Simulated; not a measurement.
# CsGeCl3: one candidate structure, part 3 of 3

Where does CsGeCl3 go from the start given, structure listed in a database for this formula (R3m, No. 160)?

DFT PBE, scalar-relativistic, plane waves, PAW. The steps go on from the part before.

## (5) The same system, input altered

input.yaml

```yaml
crystal:
  lattice:
    - [3.8847638331, 2.2428694448, 3.2452797233]
    - [-3.8847638331, 2.2428694448, 3.2452797233]
    - [0.0, -4.4857388895, 3.2452797233]
  atoms:
    - { symbol: Cs, position: [0.9991718766, 0.9991718766, 0.9991718766] }
    - { symbol: Ge, position: [0.5167201818, 0.5167201818, 0.5167201818] }
    - { symbol: Cl, position: [0.4946286438, 0.4946286438, 0.9508506638] }
    - { symbol: Cl, position: [0.4946286438, 0.9508506638, 0.4946286438] }
    - { symbol: Cl, position: [0.9508506638, 0.4946286438, 0.4946286438] }
basis:
  ecutwfc: 420
kpoints:
  mp_grid: { grid: [6, 6, 6] }
hamiltonian:
  xc: pbe
scf:
  occupations: { method: methfessel_paxton, width: 5.0 }
  max_iter: 80
output:
  forces: true
  eigenvalues: true
  stress: true
```

The run is started by

```
> dft run input.yaml --threads 1 --pin off --max-ram 2560MiB --backend cpu --events-out ev --progress --plain --runs-dir out
```

Output (excerpt; [...] marks lines left out):

```text
Warning: RAYON_NUM_THREADS=1 ignored (pool sized by the plan → 1); use --threads N
band count auto-derived: 80 (N_el = 44.0; filled up to band 22; 27 by the electrons, moments and atoms)
[...]
Pseudopotentials: kind: paw
Pseudopotential: Cs, paw, valence charge 9, recommended cutoff 420 eV (normal), Cs.paw
Pseudopotential: Ge, paw, valence charge 14, recommended cutoff 420 eV (normal), Ge.paw
[...]
  atom   2  Ge     0.00000000    -0.00000000    -0.86642120
  atom   3  Cl     0.00000000    -0.45236370     0.28136755
  atom   4  Cl    -0.39175846     0.22618185     0.28136755
  atom   5  Cl     0.39175846     0.22618185     0.28136755
[...]
--- Stress (GPa, compression-positive) ---
       -0.384502       0.000000      -0.000000
        0.000000      -0.384502      -0.000000
       -0.000000      -0.000000      -0.587802
  P = ⅓ Tr σ = -0.4523 GPa (-4.523 kbar)
--- Band table (eV; the first three rows and the last of 32) ---
[...]
```

Wall time 49 s (1 thread of Arm Neoverse V1, shared host); peak memory 0.63 GiB.

## (6) Checking the result

The program finished normally. That alone doesn't make the input a sound one.

Look at the input: scf.occupations.method is methfessel_paxton; scf.occupations.width is 5.0. A smearing this wide moves electrons out of filled levels into empty ones.

The way back: set scf.occupations.method to gaussian and scf.occupations.width to 0.02.

| run | ending | energy change | pressure (GPa) | gap (eV) | force (eV/Å) | cycles | time |
| --- | --- | --- | --- | --- | --- | --- | --- |
| step 4 | converged | 0 | 0.0 | 2.15 | 0.00 | - | 1.7 min |
| altered | converged | +594.3 meV/atom (σ→0) | -0.5 | 2.14 | 0.87 | 7 | 49 s |

Changing the smearing moves the energy by +594.3 meV/atom (σ→0 values), and the pressure goes from 0.0 to -0.5 GPa and the largest force goes from 0.00 to 0.87 eV/Å.

## (7) Relaxation repeated from the new cell

input.yaml

```yaml
crystal:
  lattice:
    - [3.8847638331, 2.2428694448, 3.2452797233]
    - [-3.8847638331, 2.2428694448, 3.2452797233]
    - [0.0, -4.4857388895, 3.2452797233]
  atoms:
    - { symbol: Cs, position: [0.9991718766, 0.9991718766, 0.9991718766] }
    - { symbol: Ge, position: [0.5167201818, 0.5167201818, 0.5167201818] }
    - { symbol: Cl, position: [0.4946286438, 0.4946286438, 0.9508506638] }
    - { symbol: Cl, position: [0.4946286438, 0.9508506638, 0.4946286438] }
    - { symbol: Cl, position: [0.9508506638, 0.4946286438, 0.4946286438] }
basis:
  ecutwfc: 420
kpoints:
  mp_grid: { grid: [6, 6, 6] }
hamiltonian:
  xc: pbe
scf:
  occupations: { method: gaussian, width: 0.02 }
output:
  forces: true
  stress: true
  eigenvalues: true
  write_density: true
  write_potential: true
  elf: true
  volumetric_format: npy
relax:
  adjacent_minimum: "off"
  f_tol: 0.01
  max_steps: 80
  cell: { stress_tol: 0.05 }
```

The run is started by

```
> dft run input.yaml --threads 1 --pin off --max-ram 2560MiB --backend cpu --events-out ev --progress --plain --runs-dir out
```

Output (excerpt; [...] marks lines left out):

```text
Warning: RAYON_NUM_THREADS=1 ignored (pool sized by the plan → 1); use --threads N
[...]
Pseudopotentials: kind: paw
Pseudopotential: Cs, paw, valence charge 9, recommended cutoff 420 eV (normal), Cs.paw
Pseudopotential: Ge, paw, valence charge 14, recommended cutoff 420 eV (normal), Ge.paw
Pseudopotential: Cl, paw, valence charge 7, recommended cutoff 420 eV (normal), Cl.paw
Functional definition: PBE
[...]
Crystal: 5 atoms, lattice volume = 169.657 Å³
[...]
    - [-3.8847638330898326, 2.242869444789204, 3.245279723288481]
    - [0.0, -4.485738889528408, 3.245279723323037]
  atoms:
    - { symbol: Cs, position: [0.9991718766000001, 0.9991718766000001, 0.9991718766000002] }
    - { symbol: Ge, position: [0.5167201818000001, 0.5167201818000001, 0.5167201818000001] }
    - { symbol: Cl, position: [0.49462864379999993, 0.49462864379999993, 0.9508506638] }
    - { symbol: Cl, position: [0.4946286438, 0.9508506638, 0.4946286438] }
    - { symbol: Cl, position: [0.9508506638, 0.4946286438, 0.4946286438] }
```

Run time: 39 s. Hardware: 1 thread of Arm Neoverse V1, shared host; peak memory 0.44 GiB.

Relaxation path:

| step | E - E(step 1) (eV/cell) | largest force component (eV/Å) | pressure (GPa) | volume (Å³) |
| --- | --- | --- | --- | --- |
| 1 | 0.0000 | 0.0028 | 0.00 | 169.66 |
| 2 | 0.0000 | 0.0028 | 0.00 | 169.66 |

Step 1 is the start. Step 2 repeats the geometry before it on a plane-wave basis chosen anew for that cell, so its energy need not be comparable with the rows above.

Lengths and angles in the start's conventional setting:

|  | before | after | change |
| --- | --- | --- | --- |
| a (Å) | 7.770 | 7.770 | 0.0 % |
| b (Å) | 7.770 | 7.770 | 0.0 % |
| c (Å) | 9.736 | 9.736 | 0.0 % |
| volume (Å³/atom) | 33.93 | 33.93 | 0.0 % |
| shortest distance (Å) | 2.406 | 2.406 | 0.0 % |
| space group (0.01 Å) | R3m | R3m | same |

The run keeps the 6 symmetry operations of the start, so it could not have lowered the symmetry.

Axes a, b and c in the maps are those of this run's conventional cell (a, b, c = 7.770, 7.770, 9.736 Å).

Density in a lattice plane of the grid's cell (edges 7.77 and 9.74 Å, at 0.333 of the third edge), which holds Cs and Ge.

Ten even steps from '0' (0.00 e/Å³) to '9' (37.19 e/Å³):
```
00000000000000000000
00000000000001000000
00000000000019500000
00000000000001000000
00000000000000000000
00000000000000000000
00000000000000000000
00000000000000000000
00000000000000000000
00000000000000000000
00000000000000000000
00000000000000000000
00000000000000000000
00000000000000000000
00000000000000000000
00000000000000000000
00000000000000000000
00000000000000000000
00000000000000000000
00000000000000000000
```
Columns run along the first of these edges and rows up along the second, over one cell in 20 and 20 even steps from the bottom left corner. Atoms in the plane (fractional): Cs at (0.67, 0.33), Ge at (0.67, 0.85).

ELF in the same plane.

Ten even steps from '0' (0.00) to '9' (0.90):
```
73000058886422225788
52000036654331133466
00000001112420033211
00000000002552355100
21000023211477773012
63000157751037620267
84000268874000001588
74000157874100002678
31000024541000000355
00000000000024310000
02566410001699985000
48999972007998999400
79988995018960189600
89957996018971299601
69999984005999998300
26888741000488873000
00232100000001100000
10000002453100001454
51000026886300014788
73000058997410125899
```
Columns run along the first of these edges and rows up along the second, over one cell in 20 and 20 even steps from the bottom left corner. Atoms in the plane (fractional): Cs at (0.67, 0.33), Ge at (0.67, 0.85).

Both are smooth fields of the valence electrons: close to the nuclei they are not physical.

Outside the cores ELF peaks at 0.89 in the shell around Cl, 0.8 Å from Cl; 0.89 beside Cl, off the lines to its neighbours, 0.8 Å from Cl; 0.78 beside Ge, off the lines to its neighbours, 1.3 Å from Ge.

## (8) Results

The summary covers parts 1 to 3. Changes of volume or cell count from the first structure of part 1.

Formation energies count from the elements, computed with the same settings in runs not shown here.

| quantity | value |
| --- | --- |
| cell (conventional) | a = 7.770 Å, b = 7.770 Å, c = 9.736 Å, α = 90.00°, β = 90.00°, γ = 120.00° |
| space group | R3m (No. 160) |
| volume | 33.93 Å³/atom |
| gap on the mesh | 2.15 eV |
| formation energy from the elements | -1.400 eV/atom |

**Reading.** The space group stayed R3m, and from the first guess the volume went from 32.59 to 33.93 Å³/atom. With -1.40 eV/atom it lies under the elements, which doesn't yet make it stable against other compounds of them.

These are semilocal Kohn-Sham gaps, which aren't the measured quantity. Such gaps usually fall short of the measured ones.
